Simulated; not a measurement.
# CdTe: a listed cell, distorted in several ways

How do energy, forces, pressure and gap of CdTe change under random distortions, further strains and shifts, swapped elements, other functionals? Each case is one self-consistent run.

The COD entry's cell or inner coordinates are ideal or old and differ from later refinements, so a difference from it is no clean test against experiment.

Computed with an electronic-structure code (DFT PBEsol, scalar-relativistic, plane waves, PAW, unless a step's input says otherwise).

1 further run of the same task is left out (set aside as unsound or not needed).

**1. The starting structure**

Symmetry: F-43m, No. 216, cubic system. The conventional cell has a = 6.410 Å, b = 6.410 Å, c = 6.410 Å, α = 90.00°, β = 90.00°, γ = 90.00°. Around Cd (site symmetry -43m) lie 4 Te at 2.78 Å. Te (site symmetry -43m) has 4 Cd at 2.78 Å as nearest neighbours.

Structure file:

```cif
data_structure
_symmetry_space_group_name_H-M 'P 1'
_symmetry_Int_Tables_number 1
_cell_length_a 4.5326
_cell_length_b 4.5326
_cell_length_c 4.5326
_cell_angle_alpha 60.000
_cell_angle_beta 60.000
_cell_angle_gamma 60.000
_cell_volume 65.84
loop_
_atom_site_label
_atom_site_type_symbol
_atom_site_fract_x
_atom_site_fract_y
_atom_site_fract_z
_atom_site_occupancy
Cd1 Cd 0.00000 0.00000 0.00000 1
Te1 Te 0.75000 0.75000 0.75000 1
```

The structure comes from the Crystallography Open Database.

**2. Functional and cell changed: r2SCAN**

Against the listed cell: strain xx, yy, zz, yz, xz, xy = +4.7, +4.7, +4.7, +0.0, +0.0, +0.0 %.

File input.yaml:

```yaml
crystal:
  lattice:
    - [0.0, 3.3559555, 3.3559555]
    - [3.3559555, 0.0, 3.3559555]
    - [3.3559555, 3.3559555, 0.0]
  atoms:
    - { symbol: Cd, position: [0.0, 0.0, 0.0] }
    - { symbol: Te, position: [0.75, 0.75, 0.75] }
basis:
  ecutwfc: 500
kpoints:
  mp_grid: { grid: [8, 8, 8] }
hamiltonian:
  xc: r2scan
scf:
  occupations: { method: gaussian, width: 0.02 }
output:
  forces: true
  stress: true
  eigenvalues: true
```

Command:

```console
> dft run input.yaml --threads 1 --pin off --max-ram 1331MiB --backend cpu --events-out ev --progress --plain --runs-dir out
```

The program printed, cut to the lines that bear on the results:

```text
Warning: RAYON_NUM_THREADS=1 ignored (pool sized by the plan → 1); use --threads N
[...]
Pseudopotentials: kind: paw
Pseudopotential: Cd, paw, valence charge 20, recommended cutoff 500 eV (meta_gga), Cd.paw
Pseudopotential: Te, paw, valence charge 16, recommended cutoff 500 eV (meta_gga), Te.paw
Functional definition: r2SCAN
[...]
Crystal: 2 atoms, lattice volume = 75.592 Å³
Basis set: ecut = 500 eV, 1917 PW (Γ), exchange–correlation on 144×144×144 points (64 copies of the dense FFT grid, shifted against one another)
Bands: 22, of which v1, the nominal top of the filled ones, is band 18 counted from 1 (17 counted from 0)
Symmetry: 24 space group operations
Space group: F-43m (ITA 216), of the structure as read, at distance tolerance 4.2e-5 Å
k-points: 29 of 512 (time reversal used)
[...]
SCF iter   1: F=—  HF=-15264.094203 eV  |F-HF|=—  |Δ(HF+E_count)|=         —  Δρ=4.25e-3  dr2=8.20e-3  dr2_τ=1.06e-2  ethr=1.77e-3  ⟨swp⟩=6.2  Hψ=3070  notcnv=0
[...]
SCF iter   6: F=-15264.099657 eV  HF=-15264.099657 eV  |F-HF|=3.51e-9  |Δ(HF+E_count)|=   1.31e-7  Δρ=5.58e-6  dr2=1.34e-8  dr2_τ=9.58e-10  ethr=2.78e-10  ⟨swp⟩=6.6  Hψ=2735  notcnv=0
[...]
SCF converged after 6 iterations
Free energy (F): -15264.099657 eV
[...]
E sigma→0 (E₀):  -15264.099657 eV
Fermi energy:    6.277833 eV
[...]
--- Forces (eV/Å), atoms counted from 1 ---
  atom   1  Cd    -0.00000000     0.00000000     0.00000000
  atom   2  Te     0.00000000    -0.00000000     0.00000000
[...]
--- Stress (GPa, compression-positive) ---
       -2.390760      -0.000000       0.000000
       -0.000000      -2.390760       0.000000
       -0.000000       0.000000      -2.390760
  P = ⅓ Tr σ = -2.3908 GPa (-23.908 kbar)
--- Band table (eV; the first three rows and the last of 29) ---
  k-point 0: bands = ["-98.9374", "-59.0900", "-59.0900", "-59.0900", "-30.7503", "-30.7503", "-30.7503", "-30.7427", "-30.7427", "-5.1462", "-2.4905", "-2.4905", "-2.4905", "-2.2863", "-2.2863", "5.8051", "5.8051", "5.8051", "6.7501", "10.9118", "10.9118", "10.9118"]
[...]
```

It took 20 s on 1 thread of an x86-64 CPU, shared host; peak memory 0.58 GiB.

**3. A distortion of lower symmetry**

Against the listed cell: strain xx, yy, zz, yz, xz, xy = +2.4, -0.6, -0.6, +0.8, +0.3, -0.3 %; atoms moved by 0.10 Å root mean square, at most 0.10 Å.

File input.yaml:

```yaml
crystal:
  lattice:
    - [0.0, 3.2124997, 3.2124997]
    - [3.29156705, 0.01708265, 3.19541705]
    - [3.27156785, 3.17541785, 0.03708185]
  atoms:
    - { symbol: Cd, position: [0.0151958184, -0.0102025079, -0.0201891288] }
    - { symbol: Te, position: [0.7348041816, 0.7602025079, 0.7701891288] }
basis:
  ecutwfc: 420
kpoints:
  mp_grid: { grid: [8, 8, 8] }
hamiltonian:
  xc: pbesol
scf:
  occupations: { method: gaussian, width: 0.02 }
output:
  forces: true
  stress: true
  eigenvalues: true
```

Command:

```console
> dft run input.yaml --threads 1 --pin off --max-ram 1331MiB --backend cpu --events-out ev --progress --plain --runs-dir out
```

The program printed, cut to the lines that bear on the results:

```text
Warning: RAYON_NUM_THREADS=1 ignored (pool sized by the plan → 1); use --threads N
[...]
[... 1 set-up line as earlier in the session ...]
Pseudopotential: Cd, paw, valence charge 20, recommended cutoff 420 eV (normal), Cd.paw
Pseudopotential: Te, paw, valence charge 16, recommended cutoff 420 eV (normal), Te.paw
Functional definition: PBEsol
[...]
Crystal: 2 atoms, lattice volume = 66.589 Å³
Basis set: ecut = 420 eV, 1303 PW (Γ), exchange–correlation on 64×64×64 points (8 copies of the dense FFT grid, shifted against one another)
Bands: 22, of which v1, the nominal top of the filled ones, is band 18 counted from 1 (17 counted from 0)
Symmetry: 2 space group operations
Space group: Cm (ITA 8), of the structure as read, at distance tolerance 4.1e-5 Å
k-points: 150 of 512 (time reversal used)
[...]
SCF iter   1: F=—  HF=-15086.261557 eV  |F-HF|=—  |Δ(HF+E_count)|=         —  Δρ=3.89e-3  dr2=1.28e-2  ethr=1.77e-3  ⟨swp⟩=6.2  Hψ=15818  notcnv=0
[...]
SCF iter   6: F=-15086.257637 eV  HF=-15086.257637 eV  |F-HF|=1.14e-8  |Δ(HF+E_count)|=   2.10e-7  Δρ=5.55e-6  dr2=2.29e-8  ethr=2.78e-10  ⟨swp⟩=6.5  Hψ=14665  notcnv=0
[...]
SCF converged after 6 iterations
Free energy (F): -15086.257637 eV
[...]
E sigma→0 (E₀):  -15086.257637 eV
Fermi energy:    8.079697 eV
[...]
--- Forces (eV/Å), atoms counted from 1 ---
  atom   1  Cd     0.83688750     0.05033375    -0.05033375
  atom   2  Te    -0.83684802    -0.05033146     0.05033146
[...]
--- Stress (GPa, compression-positive) ---
        0.775713      -0.119825       0.119825
       -0.119826       1.910973       2.501859
        0.119826       2.501859       1.910973
  P = ⅓ Tr σ = 1.5326 GPa (15.326 kbar)
--- Band table (eV; the first three rows and the last of 150) ---
  k-point 0: bands = ["-94.4467", "-55.5488", "-55.5365", "-55.5347", "-28.4197", "-28.4162", "-28.3827", "-28.3729", "-28.3664", "-3.7427", "-0.8143", "-0.7297", "-0.6340", "-0.4501", "-0.4392", "7.4405", "7.5852", "7.8036", "8.3558", "12.1668", "12.2616", "12.2910"]
[...]
```

Wall time 37 s (1 thread of an x86-64 CPU, shared host); peak memory 0.52 GiB.

Sizes of the forces (eV/Å): Cd1 0.84, Te2 0.84.

**4. A distortion that keeps the symmetry**

The change: strain xx, yy, zz, yz, xz, xy = +2.0, +2.0, +2.0, +0.0, +0.0, +0.0 %.

File input.yaml:

```yaml
crystal:
  lattice:
    - [0.0, 3.2705743, 3.2705743]
    - [3.2705743, 0.0, 3.2705743]
    - [3.2705743, 3.2705743, 0.0]
  atoms:
    - { symbol: Cd, position: [0.0, 0.0, 0.0] }
    - { symbol: Te, position: [0.75, 0.75, 0.75] }
basis:
  ecutwfc: 420
kpoints:
  mp_grid: { grid: [8, 8, 8] }
hamiltonian:
  xc: pbesol
scf:
  occupations: { method: gaussian, width: 0.02 }
output:
  forces: true
  stress: true
  eigenvalues: true
```

Command:

```console
> dft run input.yaml --threads 1 --pin off --max-ram 1331MiB --backend cpu --events-out ev --progress --plain --runs-dir out
```

The program printed, cut to the lines that bear on the results:

```text
Warning: RAYON_NUM_THREADS=1 ignored (pool sized by the plan → 1); use --threads N
[...]
[... 4 set-up lines as earlier in the session ...]
[...]
Crystal: 2 atoms, lattice volume = 69.968 Å³
Basis set: ecut = 420 eV, 1363 PW (Γ), exchange–correlation on 64×64×64 points (8 copies of the dense FFT grid, shifted against one another)
Bands: 22, of which v1, the nominal top of the filled ones, is band 18 counted from 1 (17 counted from 0)
[... 1 set-up line as earlier in the session ...]
Space group: F-43m (ITA 216), of the structure as read, at distance tolerance 4.1e-5 Å
k-points: 29 of 512 (time reversal used)
[...]
SCF iter   1: F=—  HF=-15086.342308 eV  |F-HF|=—  |Δ(HF+E_count)|=         —  Δρ=3.86e-3  dr2=1.40e-2  ethr=1.77e-3  ⟨swp⟩=6.3  Hψ=3039  notcnv=0
[...]
SCF iter   7: F=-15086.338223 eV  HF=-15086.338223 eV  |F-HF|=4.00e-8  |Δ(HF+E_count)|=   1.61e-7  Δρ=8.26e-6  dr2=2.76e-8  ethr=2.78e-10  ⟨swp⟩=2.8  Hψ=2400  notcnv=0
[...]
SCF converged after 7 iterations
Free energy (F): -15086.338223 eV
[...]
E sigma→0 (E₀):  -15086.338223 eV
Fermi energy:    7.224859 eV
[...]
--- Forces (eV/Å), atoms counted from 1 ---
  atom   1  Cd    -0.00000000     0.00000000    -0.00000000
  atom   2  Te     0.00000000    -0.00000000    -0.00000000
[...]
--- Stress (GPa, compression-positive) ---
       -0.933775       0.000000      -0.000000
       -0.000000      -0.933775       0.000000
       -0.000000       0.000000      -0.933775
  P = ⅓ Tr σ = -0.9338 GPa (-9.338 kbar)
--- Band table (eV; the first three rows and the last of 29) ---
  k-point 0: bands = ["-94.9842", "-56.0768", "-56.0768", "-56.0768", "-28.9899", "-28.9899", "-28.9899", "-28.9825", "-28.9825", "-4.1250", "-1.2199", "-1.2199", "-1.2199", "-0.9749", "-0.9749", "6.9348", "6.9348", "6.9348", "7.5141", "11.5194", "11.5194", "11.5194"]
[...]
```

Wall time 11 s (1 thread of an x86-64 CPU, shared host); peak memory 0.38 GiB.

**5. One element swapped, cell strained: Cd → Mg, first probe**

What differs from the listed cell: Mg takes all sites of Cd, and lengths are scaled by 0.994 as a first guess of the size; strain xx, yy, zz, yz, xz, xy = -2.5, -2.5, -2.5, +0.0, +0.0, +0.0 %.

File input.yaml:

```yaml
crystal:
  lattice:
    - [0.0, 3.1056614341, 3.1056614341]
    - [3.1056614341, 0.0, 3.1056614341]
    - [3.1056614341, 3.1056614341, 0.0]
  atoms:
    - { symbol: Mg, position: [0.0, 0.0, 0.0] }
    - { symbol: Te, position: [0.75, 0.75, 0.75] }
basis:
  ecutwfc: 420
kpoints:
  mp_grid: { grid: [6, 6, 6] }
hamiltonian:
  xc: pbesol
scf:
  occupations: { method: gaussian, width: 0.1 }
output:
  forces: true
  stress: true
  eigenvalues: true
```

Command:

```console
> dft run input.yaml --threads 1 --pin off --max-ram 1331MiB --backend cpu --events-out ev --progress --plain --runs-dir out
```

The program printed, cut to the lines that bear on the results:

```text
Warning: RAYON_NUM_THREADS=1 ignored (pool sized by the plan → 1); use --threads N
[...]
[... 1 set-up line as earlier in the session ...]
Pseudopotential: Mg, paw, valence charge 10, recommended cutoff 420 eV (normal), Mg.paw
[... 2 set-up lines as earlier in the session ...]
[...]
Crystal: 2 atoms, lattice volume = 59.909 Å³
Basis set: ecut = 420 eV, 1211 PW (Γ), exchange–correlation on 60×60×60 points (8 copies of the dense FFT grid, shifted against one another)
Bands: 17, of which v1, the nominal top of the filled ones, is band 13 counted from 1 (12 counted from 0)
[... 1 set-up line as earlier in the session ...]
Space group: F-43m (ITA 216), of the structure as read, at distance tolerance 3.9e-5 Å
k-points: 16 of 216 (time reversal used)
[...]
SCF iter   1: F=—  HF=-8815.119117 eV  |F-HF|=—  |Δ(HF+E_count)|=         —  Δρ=2.13e-3  dr2=2.88e-3  ethr=1.77e-3  ⟨swp⟩=5.6  Hψ=1450  notcnv=0
[...]
SCF iter   6: F=-8815.116805 eV  HF=-8815.116805 eV  |F-HF|=3.13e-10  |Δ(HF+E_count)|=   2.54e-9  Δρ=8.58e-7  dr2=4.56e-10  ethr=1.26e-11  ⟨swp⟩=2.1  Hψ=964  notcnv=0
[...]
SCF converged after 6 iterations
Free energy (F): -8815.116805 eV
[...]
E sigma→0 (E₀):  -8815.116805 eV
Fermi energy:    6.682800 eV
[...]
--- Forces (eV/Å), atoms counted from 1 ---
  atom   1  Mg    -0.00000000     0.00000000    -0.00000000
  atom   2  Te    -0.00000000     0.00000000    -0.00000000
[...]
--- Stress (GPa, compression-positive) ---
        4.895608       0.000000      -0.000000
       -0.000000       4.895608       0.000000
       -0.000000       0.000000       4.895608
  P = ⅓ Tr σ = 4.8956 GPa (48.956 kbar)
--- Band table (eV; the first three rows and the last of 16) ---
  k-point 0: bands = ["-69.0919", "-36.0365", "-36.0365", "-36.0365", "-29.6968", "-29.6968", "-29.6968", "-29.6848", "-29.6848", "-5.2586", "5.4146", "5.4146", "5.4146", "8.2507", "11.0183", "11.0183", "11.0183"]
[...]
```

It took 3.6 s on 1 thread of an x86-64 CPU, shared host; peak memory 0.32 GiB.

[end of part 1 of 2]
